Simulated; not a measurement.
# InGaAs2: response properties, part 3 of 4

Aim: for InGaAs2, relax the cell, tighten the relaxation for response calculations, get the zone-centre modes, read the electric field gradients at the nuclei and compute the elastic constants.

DFT LDA, scalar-relativistic, plane waves, PAW. Earlier steps stand in the parts before.

## (4) Tight relaxation for the response runs, with the smearing for a metal

Response functions are second derivatives at a minimum, so forces and stress are first brought close to zero on the mesh and occupations that the response runs use.

The input, input.yaml:

```yaml
crystal:
  lattice:
    - [2.0555517962, 1.1867733829, 6.7400113306]
    - [-2.0555517962, 1.1867733829, 6.7400113306]
    - [0.0, -2.3735467657, 6.7400113306]
  atoms:
    - { symbol: In, position: [0.6242874763, 0.6242874763, 0.6242874763] }
    - { symbol: Ga, position: [0.1250448902, 0.1250448902, 0.1250448902] }
    - { symbol: As, position: [0.0053289911, 0.0053289911, 0.0053289911] }
    - { symbol: As, position: [0.4953396424, 0.4953396424, 0.4953396424] }
basis:
  ecutwfc: 420
kpoints:
  mp_grid: { grid: [12, 12, 12] }
hamiltonian:
  xc: lda
scf:
  occupations: { method: fermi_dirac, width: 0.15 }
output:
  forces: true
  stress: true
  eigenvalues: true
relax:
  adjacent_minimum: "off"
  f_tol: 0.001
  max_steps: 60
  cell: { stress_tol: 0.01 }
```

Command:

```bash
> dft run input.yaml --threads 2 --pin off --max-ram 6144MiB --backend cpu --events-out ev --progress --plain --runs-dir out
```

Output:

```text
Warning: RAYON_NUM_THREADS=2 ignored (pool sized by the plan → 2); use --threads N
basis.fft_grid_basis auto: the FFT boxes are laid along the combinations [[1, 0, -1], [0, 1, -1], [0, 0, 1]] of the cell's own vectors, 4.111, 4.111 and 7.146 Å long. The dense box has 30×30×48 points. Along the cell's own vectors, as sized, it would have 48×48×48, 2.56 times as many. Of the 6 symmetry operations that the crystal satisfies within crystal.symmetry.tolerance (time reversal apart; of a slab, those that keep its plane) the dense box along the cell's own vectors carries 6, and the one as laid loses 4 of those. basis.fft_grid_basis: typed keeps the cell's own vectors: state it where this run's energies or levels are differenced outside the engine with another run's, or held beside a run that keeps those vectors.
band count auto-derived: 35 (N_el = 56.0; filled up to band 28; 34 by the electrons, moments and atoms)
Engine: dft, x86_64-unknown-linux-gnu
Pseudopotentials: kind: paw
Pseudopotential: In, paw, valence charge 13, recommended cutoff 420 eV (normal), In.paw
Pseudopotential: Ga, paw, valence charge 13, recommended cutoff 420 eV (normal), Ga.paw
Pseudopotential: As, paw, valence charge 15, recommended cutoff 420 eV (normal), As.paw
Functional definition: SPW92
  exchange = slater_x
  correlation = pw_c
Crystal: 4 atoms, lattice volume = 98.653 Å³
Basis set: ecut = 420 eV, 1907 PW (Γ), FFT grids on a1−a3, a2−a3, a3
Bands: 35, of which v1, the nominal top of the filled ones, is band 28 counted from 1 (27 counted from 0)
Symmetry: 6 space group operations
Space group: R3m (ITA 160), of the structure as read, at distance tolerance 4.6e-5 Å
k-points: 189 of 1728 (time reversal used)
Non-local potential: In, projectors of the file, l = 0: 2, l = 1: 2, l = 2: 2, l = 3: 2
Non-local potential: Ga, projectors of the file, l = 0: 2, l = 1: 2, l = 2: 3, l = 3: 1
Non-local potential: As, projectors of the file, l = 0: 2, l = 1: 2, l = 2: 3, l = 3: 1
PAW form: soft (Blöchl's): semilocal exchange-correlation on the pseudo side does not see the compensation charge
PAW frozen core: In, regenerated for the run's functional, and the local potential with it (the file was generated under x = pbe(κ = 0.804, μ = 0.2195149727645171), c = pbe(β = 0.06672455060314922))
PAW frozen core: Ga, regenerated for the run's functional, and the local potential with it (the file was generated under x = pbe(κ = 0.804, μ = 0.2195149727645171), c = pbe(β = 0.06672455060314922))
PAW frozen core: As, regenerated for the run's functional, and the local potential with it (the file was generated under x = pbe(κ = 0.804, μ = 0.2195149727645171), c = pbe(β = 0.06672455060314922))
PAW one-centre angular grid: In, 590 points (default); XC on 64 Gauss nodes
PAW one-centre angular grid: Ga, 590 points (default); XC on 64 Gauss nodes
PAW one-centre angular grid: As, 590 points (default); XC on 64 Gauss nodes
Initial density: superposition of atomic densities (neutral atoms: chi_scale 0, normalization atom), corrected by the library's trained network
Initial wavefunctions: pseudopotential atomic-orbital guess
Functional: x = slater, c = lda
SCF iter   1: F=—  HF=-18712.437698 eV  |F-HF|=—  |Δ(HF+E_count)|=         —  Δρ=6.35e-3  dr2=3.05e-2  ethr=1.77e-3  ⟨swp⟩=5.9  Hψ=26851  notcnv=0
preconditioner: auto → Kerker (q_TF=auto, 2.483 Å⁻¹)  [metal: Δε(μ)=0.199 eV  Ē_g=14.682 eV  σ=0.150 eV  W_gap=0.32  n_scr=28 (ndim 8)  ℏωp=22.4 eV  f_vac=0.089  D(μ)=0.08/eV (n_scr^D=0)]
SCF iter   2: F=—  HF=-18712.428935 eV  |F-HF|=—  |Δ(HF+E_count)|=   8.76e-3  Δρ=3.42e-3  dr2=1.04e-2  ethr=5.44e-5  ⟨swp⟩=1.8  Hψ=11199  notcnv=0
SCF iter   3: F=—  HF=-18712.426624 eV  |F-HF|=—  |Δ(HF+E_count)|=   2.31e-3  Δρ=8.46e-4  dr2=1.49e-3  ethr=1.86e-5  ⟨swp⟩=2.2  Hψ=10059  notcnv=0
SCF iter   4: F=—  HF=-18712.426445 eV  |F-HF|=—  |Δ(HF+E_count)|=   1.79e-4  Δρ=4.14e-4  dr2=4.64e-4  ethr=2.65e-6  ⟨swp⟩=2.0  Hψ=9914  notcnv=0
SCF iter   5: F=—  HF=-18712.426289 eV  |F-HF|=—  |Δ(HF+E_count)|=   1.55e-4  Δρ=2.31e-4  dr2=1.82e-4  ethr=8.28e-7  ⟨swp⟩=2.0  Hψ=7746  notcnv=0
SCF iter   6: F=—  HF=-18712.426256 eV  |F-HF|=—  |Δ(HF+E_count)|=   3.36e-5  Δρ=9.05e-5  dr2=3.58e-5  ethr=3.25e-7  ⟨swp⟩=2.3  Hψ=8214  notcnv=0
SCF iter   7: F=—  HF=-18712.426248 eV  |F-HF|=—  |Δ(HF+E_count)|=   7.52e-6  Δρ=4.22e-5  dr2=5.87e-6  ethr=6.40e-8  ⟨swp⟩=2.0  Hψ=11903  notcnv=0
SCF iter   8: F=—  HF=-18712.426246 eV  |F-HF|=—  |Δ(HF+E_count)|=   1.99e-6  Δρ=2.10e-5  dr2=1.86e-6  ethr=1.05e-8  ⟨swp⟩=2.0  Hψ=11830  notcnv=0
SCF iter   9: F=—  HF=-18712.426246 eV  |F-HF|=—  |Δ(HF+E_count)|=   3.04e-7  Δρ=1.09e-5  dr2=2.87e-7  ethr=3.31e-9  ⟨swp⟩=2.0  Hψ=11909  notcnv=0
SCF iter  10: F=-18712.426246 eV  HF=-18712.426246 eV  |F-HF|=5.58e-8  |Δ(HF+E_count)|=   9.10e-8  Δρ=4.70e-6  dr2=4.82e-8  ethr=1.79e-10  ⟨swp⟩=5.3  Hψ=24962  notcnv=0
SCF 1 converged in 10 iterations: F = -18712.426246 eV  dr2 = 4.82e-8
relax step   1: F+E_penalty+E_count = -18712.42624596 eV  Δ(F+E_penalty+E_count) = +0.000e0 eV  max|allowed force component| = 1.230e-2 eV/Å  Δτ_max = 0.0000 Å  P = +0.020 GPa  Ω = 98.653 Å³  (10 SCF iters, dr2 threshold 1.00e-7 eV, accepted)
Crystal: 4 atoms, lattice volume = 98.683 Å³
Initial density: handed on by an earlier stage of this run
Initial wavefunctions: those handed on with the density
iter 1 solved again at ethr=3.21e-8 eV; its pass at ethr=3.10e-3 eV (dr2=1.80e-5 eV) is discarded
SCF iter   1: F=—  HF=-18712.426258 eV  |F-HF|=—  |Δ(HF+E_count)|=         —  Δρ=1.33e-4  dr2=1.85e-5  ethr=3.21e-8  ⟨swp⟩=2.2  Hψ=27133  notcnv=0
preconditioner: auto → Kerker (q_TF=auto, 2.482 Å⁻¹)  [metal: Δε(μ)=0.198 eV  Ē_g=14.698 eV  σ=0.150 eV  W_gap=0.32  n_scr=28 (ndim 8)  ℏωp=22.4 eV  f_vac=0.075  D(μ)=0.09/eV (n_scr^D=0)]
SCF iter   2: F=—  HF=-18712.426255 eV  |F-HF|=—  |Δ(HF+E_count)|=   2.61e-6  Δρ=7.17e-5  dr2=9.47e-6  ethr=3.21e-8  ⟨swp⟩=1.0  Hψ=6615  notcnv=0
SCF iter   3: F=—  HF=-18712.426252 eV  |F-HF|=—  |Δ(HF+E_count)|=   3.56e-6  Δρ=2.03e-5  dr2=2.53e-6  ethr=1.69e-8  ⟨swp⟩=2.3  Hψ=8167  notcnv=0
SCF iter   4: F=—  HF=-18712.426254 eV  |F-HF|=—  |Δ(HF+E_count)|=   1.76e-6  Δρ=1.75e-5  dr2=7.98e-7  ethr=4.52e-9  ⟨swp⟩=2.0  Hψ=9997  notcnv=0
SCF iter   5: F=—  HF=-18712.426253 eV  |F-HF|=—  |Δ(HF+E_count)|=   4.15e-7  Δρ=6.65e-6  dr2=1.60e-7  ethr=1.42e-9  ⟨swp⟩=2.0  Hψ=9975  notcnv=0
SCF iter   6: F=—  HF=-18712.426253 eV  |F-HF|=—  |Δ(HF+E_count)|=   3.03e-8  Δρ=3.05e-6  dr2=2.08e-8  ethr=2.85e-10  ⟨swp⟩=2.8  Hψ=11650  notcnv=0
SCF iter   7: F=-18712.426253 eV  HF=-18712.426253 eV  |F-HF|=4.29e-9  |Δ(HF+E_count)|=   5.29e-9  Δρ=1.53e-6  dr2=5.58e-9  ethr=1.69e-11  ⟨swp⟩=4.1  Hψ=23303  notcnv=0
SCF 2 converged in 7 iterations: F = -18712.426253 eV  dr2 = 5.58e-9
relax step   2: F+E_penalty+E_count = -18712.42625319 eV  Δ(F+E_penalty+E_count) = -7.232e-6 eV  max|allowed force component| = 7.009e-3 eV/Å  Δτ_max = 0.0017 Å  P = -0.010 GPa  Ω = 98.683 Å³  energy of the carried Pulay correction = -5.423e-6 eV  (7 SCF iters, dr2 threshold 9.46e-9 eV, accepted)
Crystal: 4 atoms, lattice volume = 98.672 Å³
iter 1 solved again at ethr=3.60e-9 eV; its pass at ethr=3.10e-3 eV (dr2=2.02e-6 eV) is discarded
SCF iter   1: F=—  HF=-18712.426262 eV  |F-HF|=—  |Δ(HF+E_count)|=         —  Δρ=4.42e-5  dr2=2.10e-6  ethr=3.60e-9  ⟨swp⟩=2.8  Hψ=29582  notcnv=0
preconditioner: auto → Kerker (q_TF=auto, 2.483 Å⁻¹)  [metal: Δε(μ)=0.198 eV  Ē_g=14.699 eV  σ=0.150 eV  W_gap=0.32  n_scr=28 (ndim 8)  ℏωp=22.4 eV  f_vac=0.075  D(μ)=0.09/eV (n_scr^D=0)]
SCF iter   2: F=—  HF=-18712.426261 eV  |F-HF|=—  |Δ(HF+E_count)|=   3.42e-7  Δρ=2.42e-5  dr2=1.06e-6  ethr=3.60e-9  ⟨swp⟩=1.0  Hψ=6615  notcnv=0
SCF iter   3: F=—  HF=-18712.426261 eV  |F-HF|=—  |Δ(HF+E_count)|=   2.54e-7  Δρ=6.22e-6  dr2=2.59e-7  ethr=1.90e-9  ⟨swp⟩=2.3  Hψ=8653  notcnv=0
SCF iter   4: F=—  HF=-18712.426261 eV  |F-HF|=—  |Δ(HF+E_count)|=   5.86e-8  Δρ=4.09e-6  dr2=8.56e-8  ethr=4.62e-10  ⟨swp⟩=2.0  Hψ=11874  notcnv=0
SCF iter   5: F=—  HF=-18712.426261 eV  |F-HF|=—  |Δ(HF+E_count)|=   3.14e-8  Δρ=2.08e-6  dr2=1.49e-8  ethr=1.53e-10  ⟨swp⟩=2.3  Hψ=10939  notcnv=0
SCF iter   6: F=-18712.426261 eV  HF=-18712.426261 eV  |F-HF|=3.74e-9  |Δ(HF+E_count)|=   2.41e-9  Δρ=1.31e-6  dr2=2.90e-9  ethr=5.48e-12  ⟨swp⟩=3.0  Hψ=27810  notcnv=0
SCF 3 converged in 6 iterations: F = -18712.426261 eV  dr2 = 2.90e-9
relax step   3: F+E_penalty+E_count = -18712.42626109 eV  Δ(F+E_penalty+E_count) = -7.900e-6 eV  max|allowed force component| = 8.351e-4 eV/Å  Δτ_max = 0.0006 Å  P = +0.000 GPa  Ω = 98.672 Å³  energy of the carried Pulay correction = -3.569e-6 eV  (6 SCF iters, dr2 threshold 3.07e-9 eV, accepted)
Initial wavefunctions: pseudopotential atomic-orbital guess (no wavefunctions were taken with the density)
iter 1 solved again at ethr=1.99e-7 eV; its pass at ethr=3.10e-3 eV (dr2=1.11e-4 eV) is discarded
SCF iter   1: F=—  HF=-18712.426266 eV  |F-HF|=—  |Δ(HF+E_count)|=         —  Δρ=1.95e-6  dr2=4.00e-9  ethr=1.99e-7  ⟨swp⟩=2.0  Hψ=40543  notcnv=0
eigensolver tolerance schedule: the retry pair's looser diagonalisation over-reported the residual by 27833.09 of it (diagonalisation noise at an unbounded share of the residual, at the tolerance the schedule requests for it); recorded, not acted on — ethr = c·dr2/N_el stays at c = 1.0e-1
SCF iter   2: F=—  HF=-18712.426265 eV  |F-HF|=—  |Δ(HF+E_count)|=   8.53e-7  Δρ=1.09e-6  dr2=1.95e-9  ethr=7.15e-12  ⟨swp⟩=3.0  Hψ=16087  notcnv=0
SCF iter   3: F=—  HF=-18712.426265 eV  |F-HF|=—  |Δ(HF+E_count)|=  3.89e-10  Δρ=6.47e-7  dr2=1.32e-9  ethr=3.48e-12  ⟨swp⟩=2.0  Hψ=7560  notcnv=0
SCF iter   4: F=—  HF=-18712.426265 eV  |F-HF|=—  |Δ(HF+E_count)|=  1.93e-10  Δρ=5.13e-7  dr2=2.71e-10  ethr=2.35e-12  ⟨swp⟩=2.0  Hψ=10017  notcnv=0
SCF iter   5: F=—  HF=-18712.426265 eV  |F-HF|=—  |Δ(HF+E_count)|=  5.46e-11  Δρ=3.45e-7  dr2=1.29e-10  ethr=1.00e-12  ⟨swp⟩=1.0  Hψ=6615  notcnv=0
SCF iter   6: F=—  HF=-18712.426265 eV  |F-HF|=—  |Δ(HF+E_count)|=  2.18e-11  Δρ=7.07e-8  dr2=1.82e-11  ethr=1.00e-12  ⟨swp⟩=1.0  Hψ=6615  notcnv=0
SCF iter   7: F=—  HF=-18712.426265 eV  |F-HF|=—  |Δ(HF+E_count)|=  1.46e-11  Δρ=5.82e-8  dr2=4.34e-12  ethr=1.00e-12  ⟨swp⟩=1.0  Hψ=6615  notcnv=0
SCF iter   8: F=-18712.426265 eV  HF=-18712.426265 eV  |F-HF|=7.28e-12  |Δ(HF+E_count)|=  7.28e-12  Δρ=3.33e-8  dr2=9.96e-13  ethr=1.00e-12  ⟨swp⟩=5.0  Hψ=24014  notcnv=0
SCF 4 converged in 8 iterations: F = -18712.426265 eV  dr2 = 9.96e-13
relax step   4: F+E_penalty+E_count = -18712.42626527 eV  Δ(F+E_penalty+E_count) = -4.182e-6 eV  max|allowed force component| = 8.290e-4 eV/Å  Δτ_max = 0.0000 Å  P = +0.000 GPa  Ω = 98.672 Å³  stress off target by 3.36e-3 GPa  SCF on the basis re-selected at this cell (its energy is not comparable with the rows above)  (8 SCF iters)
basis re-selected at this cell: Δ(F+E_penalty+E_count) = -4.182e-6 eV, ΔP = +0.000 GPa vs the last step (what re-selecting the basis moved, of the pressure what is left beyond the Pulay correction that the steps carried, after the strain that the cell walked since its last selection, with what the two solves' SCF thresholds leave and, on support functions, any second-order correction that the steps lacked; it is no measure of the basis error at this ecutwfc). This SCF's stress stands 3.36e-3 GPa from its target on what of the cell is left free (relax.cell.stress_tol is 1.00e-2 GPa) and its largest allowed force component is 8.29e-4 eV/Å (relax.f_tol is 1.00e-3 eV/Å): within both
SCF converged after 8 iterations
Free energy (F): -18712.426265 eV
Harris-Foulkes:  -18712.426265 eV  (|F-HF|=7.28e-12)
Internal energy: -18712.417540 eV  (E = F + TS)
E sigma→0 (E₀):  -18712.421902 eV
Entropy (-TS):   -0.008726 eV (-2.181 meV/atom)
Fermi energy:    8.288369 eV
--- Per-component energies (eV) ---
  E_band       = -635.245557
  E_kinetic    = 569.350387
  E_local      = -7202.625871  (includes V_loc(G=0)·N_el)
  E_nonlocal   = -533.591207
  E_hartree    = 3558.095765
  E_xc         = -440.792879
  E_vxc        = -319.578413  (∫ρ·V_xc dr)
  E_paw        = -9436.557310  (= ΣΔE_a)
  E_vpaw       = -264.991836  (= ΣTr[D̂ρ^β])
  E_aug_tail   = -0.000085  (compensation charges beyond the density's cutoff)
  E_ewald      = -5232.459817
  E_core_change = 6.163476  (= ΣΔE_core)
  E_smearing   = -0.008726  (= −TS)
  E_closure    = 0.000000  (closes the sum)
  Σ components = -18712.426265   (vs F -18712.426265, Δ=0.00e0)
--- Forces (eV/Å), atoms counted from 1 ---
  atom   1  In    -0.00000000     0.00000000     0.00033749
  atom   2  Ga     0.00000000     0.00000000     0.00076906
  atom   3  As     0.00000000    -0.00000000    -0.00082852
  atom   4  As     0.00000000    -0.00000000    -0.00027614
  max |Σ_I F_I| component: 1.90e-6 eV/Å
--- Stress (GPa, compression-positive) ---
       -0.001001       0.000000      -0.000000
        0.000000      -0.001001       0.000000
       -0.000000       0.000000       0.003361
  P = ⅓ Tr σ = 0.0005 GPa (0.005 kbar)
--- Band table (eV; the first three rows and the last of 189) ---
  k-point 0: bands = ["-27.4666", "-27.4666", "-27.4623", "-27.4557", "-27.4557", "-27.1744", "-27.1676", "-27.1676", "-27.1556", "-27.1556", "-7.1041", "-7.0422", "-7.0422", "-6.9851", "-6.9851", "-6.4763", "-6.3947", "-6.3947", "-6.2610", "-6.2610", "-4.5320", "-2.8439", "1.5521", "6.7587", "6.7587", "7.5939", "7.9028", "8.0312", "8.0312", "9.0109", "11.6293", "11.6293", "11.6936", "12.6738", "12.6738"]
  k-point 1: bands = ["-27.4667", "-27.4666", "-27.4622", "-27.4557", "-27.4557", "-27.1743", "-27.1676", "-27.1676", "-27.1556", "-27.1555", "-7.1037", "-7.0447", "-7.0406", "-6.9859", "-6.9850", "-6.4780", "-6.3993", "-6.3905", "-6.2636", "-6.2607", "-4.4584", "-2.7977", "1.5939", "6.0387", "6.6639", "6.8916", "7.7374", "7.8547", "8.7574", "9.5681", "11.4765", "11.8767", "11.9228", "12.4665", "12.8965"]
  k-point 2: bands = ["-27.4667", "-27.4664", "-27.4621", "-27.4558", "-27.4557", "-27.1743", "-27.1677", "-27.1675", "-27.1556", "-27.1554", "-7.1032", "-7.0508", "-7.0363", "-6.9878", "-6.9846", "-6.4896", "-6.4038", "-6.3796", "-6.2700", "-6.2592", "-4.2448", "-2.6687", "1.6958", "5.0157", "5.7645", "6.4316", "7.3705", "7.4495", "9.5383", "10.2756", "11.2485", "12.2027", "12.4817", "12.7340", "13.4833"]
  k-point 188: bands = ["-27.4666", "-27.4666", "-27.4623", "-27.4557", "-27.4557", "-27.1744", "-27.1676", "-27.1676", "-27.1556", "-27.1556", "-7.1021", "-7.0418", "-7.0418", "-6.9848", "-6.9848", "-6.4873", "-6.3954", "-6.3954", "-6.2612", "-6.2612", "-3.9939", "-3.7133", "3.7106", "4.0238", "6.9918", "6.9918", "7.6038", "7.6038", "8.5597", "9.7855", "12.1592", "12.1592", "12.6860", "12.9069", "12.9069"]
--- Relaxed structure (3 steps of the walk, 3 accepted, 1 SCFs on fresh bases) ---
  F+E_penalty+E_count = -18712.42626527 eV   max|allowed force component| = 8.290e-4 eV/Å   (the final SCF, on the basis selected at the relaxed cell)
  cell:  # Å, volume = 98.6724 Å³
    - [2.0557896081863722, 1.1869106837003034, 6.7398100710089075]
    - [-2.0557896081863722, 1.1869106837003034, 6.7398100710089075]
    - [-5.0089389769196646e-34, -2.373821367350608, 6.739810071017712]
  atoms:
    - { symbol: In, position: [0.6242372100081222, 0.6242372100081222, 0.6242372100081222] }
    - { symbol: Ga, position: [0.12510405605481537, 0.12510405605481537, 0.1251040560548154] }
    - { symbol: As, position: [0.00535824730893501, 0.00535824730893501, 0.005358247308935011] }
    - { symbol: As, position: [0.4953014866281274, 0.4953014866281274, 0.49530148662812734] }
```

Run time: 2.3 min. Hardware: 2 threads of Intel Xeon Platinum 8259CL at 2.50GHz (Skylake/Cascade Lake), shared host; peak memory 0.82 GiB.

Step by step:

```
step  E - E(step 1) (eV/cell)  largest force component (eV/Å)  pressure (GPa)  volume (Å³)
   1                   0.0000                          0.0123            0.02        98.65
   2                   0.0000                          0.0070           -0.01        98.68
   3                   0.0000                          0.0008            0.00        98.67
   4                   0.0000                          0.0008            0.00        98.67
```

Step 1 is the start. Step 4 repeats the geometry before it on a plane-wave basis chosen anew for that cell, so its energy need not be comparable with the rows above.

Lengths and angles in the start's conventional setting:

|  | before | after | change |
| --- | --- | --- | --- |
| a (Å) | 4.111 | 4.112 | 0.0 % |
| b (Å) | 4.111 | 4.112 | 0.0 % |
| c (Å) | 20.220 | 20.219 | 0.0 % |
| volume (Å³/atom) | 24.66 | 24.67 | 0.0 % |
| shortest distance (Å) | 2.421 | 2.421 | 0.0 % |
| space group (0.01 Å) | R3m | R3m | same |

Forces and stress were held to the start's 6 operations: a distortion of lower symmetry was not tested.

## (5) Zone-centre modes

The input, input.yaml:

```yaml
crystal:
  lattice:
    - [2.0557896082, 1.1869106837, 6.739810071]
    - [-2.0557896082, 1.1869106837, 6.739810071]
    - [0.0, -2.3738213674, 6.739810071]
  atoms:
    - { symbol: In, position: [0.62423721, 0.62423721, 0.62423721] }
    - { symbol: Ga, position: [0.1251040561, 0.1251040561, 0.1251040561] }
    - { symbol: As, position: [0.0053582473, 0.0053582473, 0.0053582473] }
    - { symbol: As, position: [0.4953014866, 0.4953014866, 0.4953014866] }
basis:
  ecutwfc: 420
kpoints:
  mp_grid: { grid: [12, 12, 12] }
hamiltonian:
  xc: lda
scf:
  occupations: { method: fermi_dirac, width: 0.15 }
output:
  eigenvalues: true
phonons:
  method: dfpt
  eigenvectors: true
```

Command:

```bash
> dft run input.yaml --threads 2 --pin off --max-ram 6144MiB --backend cpu --events-out ev --progress --plain --runs-dir out
```

Output:

```text
Warning: RAYON_NUM_THREADS=2 ignored (pool sized by the plan → 2); use --threads N
band count auto-derived: 35 (N_el = 56.0; filled up to band 28; 34 by the electrons, moments and atoms)
[... 8 set-up lines as earlier in the session ...]
Crystal: 4 atoms, lattice volume = 98.672 Å³
Basis set: ecut = 420 eV, 1907 PW (Γ), exchange–correlation on 96×96×96 points (8 copies of the dense FFT grid, shifted against one another)
Bands: 35, of which v1, the nominal top of the filled ones, is band 28 counted from 1 (27 counted from 0)
[... 1 set-up line as earlier in the session ...]
k-points: 476 of 1728 (irreducible under 2 space group operations, time reversal used)
[... 13 set-up lines as earlier in the session ...]
SCF iter   1: F=—  HF=-18712.437702 eV  |F-HF|=—  |Δ(HF+E_count)|=         —  Δρ=6.34e-3  dr2=3.05e-2  ethr=1.77e-3  ⟨swp⟩=5.8  Hψ=67552  notcnv=0
preconditioner: auto → Kerker (q_TF=auto, 2.483 Å⁻¹)  [metal: Δε(μ)=0.197 eV  Ē_g=14.681 eV  σ=0.150 eV  W_gap=0.32  n_scr=28 (ndim 8)  ℏωp=22.4 eV  f_vac=0.089  D(μ)=0.08/eV (n_scr^D=0)]
SCF iter   2: F=—  HF=-18712.428934 eV  |F-HF|=—  |Δ(HF+E_count)|=   8.77e-3  Δρ=3.42e-3  dr2=1.04e-2  ethr=5.44e-5  ⟨swp⟩=1.7  Hψ=27734  notcnv=0
SCF iter   3: F=—  HF=-18712.426621 eV  |F-HF|=—  |Δ(HF+E_count)|=   2.31e-3  Δρ=8.46e-4  dr2=1.49e-3  ethr=1.86e-5  ⟨swp⟩=2.2  Hψ=25291  notcnv=0
SCF iter   4: F=—  HF=-18712.426441 eV  |F-HF|=—  |Δ(HF+E_count)|=   1.80e-4  Δρ=4.14e-4  dr2=4.65e-4  ethr=2.65e-6  ⟨swp⟩=2.0  Hψ=24989  notcnv=0
SCF iter   5: F=—  HF=-18712.426284 eV  |F-HF|=—  |Δ(HF+E_count)|=   1.57e-4  Δρ=2.31e-4  dr2=1.82e-4  ethr=8.31e-7  ⟨swp⟩=2.0  Hψ=19347  notcnv=0
SCF iter   6: F=—  HF=-18712.426252 eV  |F-HF|=—  |Δ(HF+E_count)|=   3.29e-5  Δρ=9.03e-5  dr2=3.56e-5  ethr=3.25e-7  ⟨swp⟩=2.3  Hψ=20428  notcnv=0
SCF iter   7: F=—  HF=-18712.426243 eV  |F-HF|=—  |Δ(HF+E_count)|=   8.68e-6  Δρ=4.21e-5  dr2=5.82e-6  ethr=6.36e-8  ⟨swp⟩=2.0  Hψ=29973  notcnv=0
SCF iter   8: F=—  HF=-18712.426241 eV  |F-HF|=—  |Δ(HF+E_count)|=   2.32e-6  Δρ=2.10e-5  dr2=1.84e-6  ethr=1.04e-8  ⟨swp⟩=2.0  Hψ=29812  notcnv=0
SCF iter   9: F=—  HF=-18712.426266 eV  |F-HF|=—  |Δ(HF+E_count)|=   2.52e-5  Δρ=1.09e-5  dr2=2.87e-7  ethr=3.29e-9  ⟨swp⟩=2.0  Hψ=29987  notcnv=0
SCF iter  10: F=—  HF=-18712.426266 eV  |F-HF|=—  |Δ(HF+E_count)|=   9.02e-8  Δρ=4.69e-6  dr2=4.82e-8  ethr=5.12e-10  ⟨swp⟩=2.0  Hψ=27609  notcnv=0
SCF iter  11: F=—  HF=-18712.426266 eV  |F-HF|=—  |Δ(HF+E_count)|=   1.88e-8  Δρ=2.55e-6  dr2=6.26e-9  ethr=8.61e-11  ⟨swp⟩=2.0  Hψ=29991  notcnv=0
SCF iter  12: F=—  HF=-18712.426266 eV  |F-HF|=—  |Δ(HF+E_count)|=   1.78e-9  Δρ=8.24e-7  dr2=1.17e-9  ethr=1.12e-11  ⟨swp⟩=2.3  Hψ=29481  notcnv=0
SCF iter  13: F=—  HF=-18712.426266 eV  |F-HF|=—  |Δ(HF+E_count)|=  9.46e-11  Δρ=3.28e-7  dr2=2.38e-10  ethr=2.08e-12  ⟨swp⟩=2.0  Hψ=29919  notcnv=0
SCF iter  14: F=—  HF=-18712.426266 eV  |F-HF|=—  |Δ(HF+E_count)|=  5.09e-11  Δρ=1.41e-7  dr2=5.59e-11  ethr=1.00e-12  ⟨swp⟩=2.0  Hψ=19077  notcnv=0
SCF iter  15: F=—  HF=-18712.426266 eV  |F-HF|=—  |Δ(HF+E_count)|=  1.46e-11  Δρ=1.21e-7  dr2=2.63e-11  ethr=1.00e-12  ⟨swp⟩=2.0  Hψ=19038  notcnv=0
SCF iter  16: F=-18712.426266 eV  HF=-18712.426266 eV  |F-HF|=0.00e0  |Δ(HF+E_count)|=  7.28e-12  Δρ=3.74e-8  dr2=6.41e-12  ethr=1.00e-12  ⟨swp⟩=4.3  Hψ=72640  notcnv=0
SCF 1 converged in 16 iterations: F = -18712.426266 eV  dr2 = 6.41e-12
DFPT response loops at Γ: preconditioner auto → Kerker (q_TF=auto, 2.483 Å⁻¹) (partly filled bands, converged f_vac=0.075); β = 1.00, the filter's whole step (`scf.mixing.beta` (0.50) is not read by the response loops under this deck's `scf.mixing.preconditioner`; to damp them name `kerker` or `kerker_dos`, under which they read `scf.mixing.beta`, and type it under 1.00, their step now; both keys bind the ground state too); Broyden in place of MSR1
the response loops of the zone centre start from zero, take more passes and end by a threshold: the memory limit or budget leaves too little room for the subspace of the ground state's own states beside the solves, or none could be made (phonons.method)
```

It took 27 min on 2 threads of Intel Xeon Platinum 8259CL at 2.50GHz (Skylake/Cascade Lake), shared host.

It was stopped at the time limit.

(Continued in part 4 of 4.)
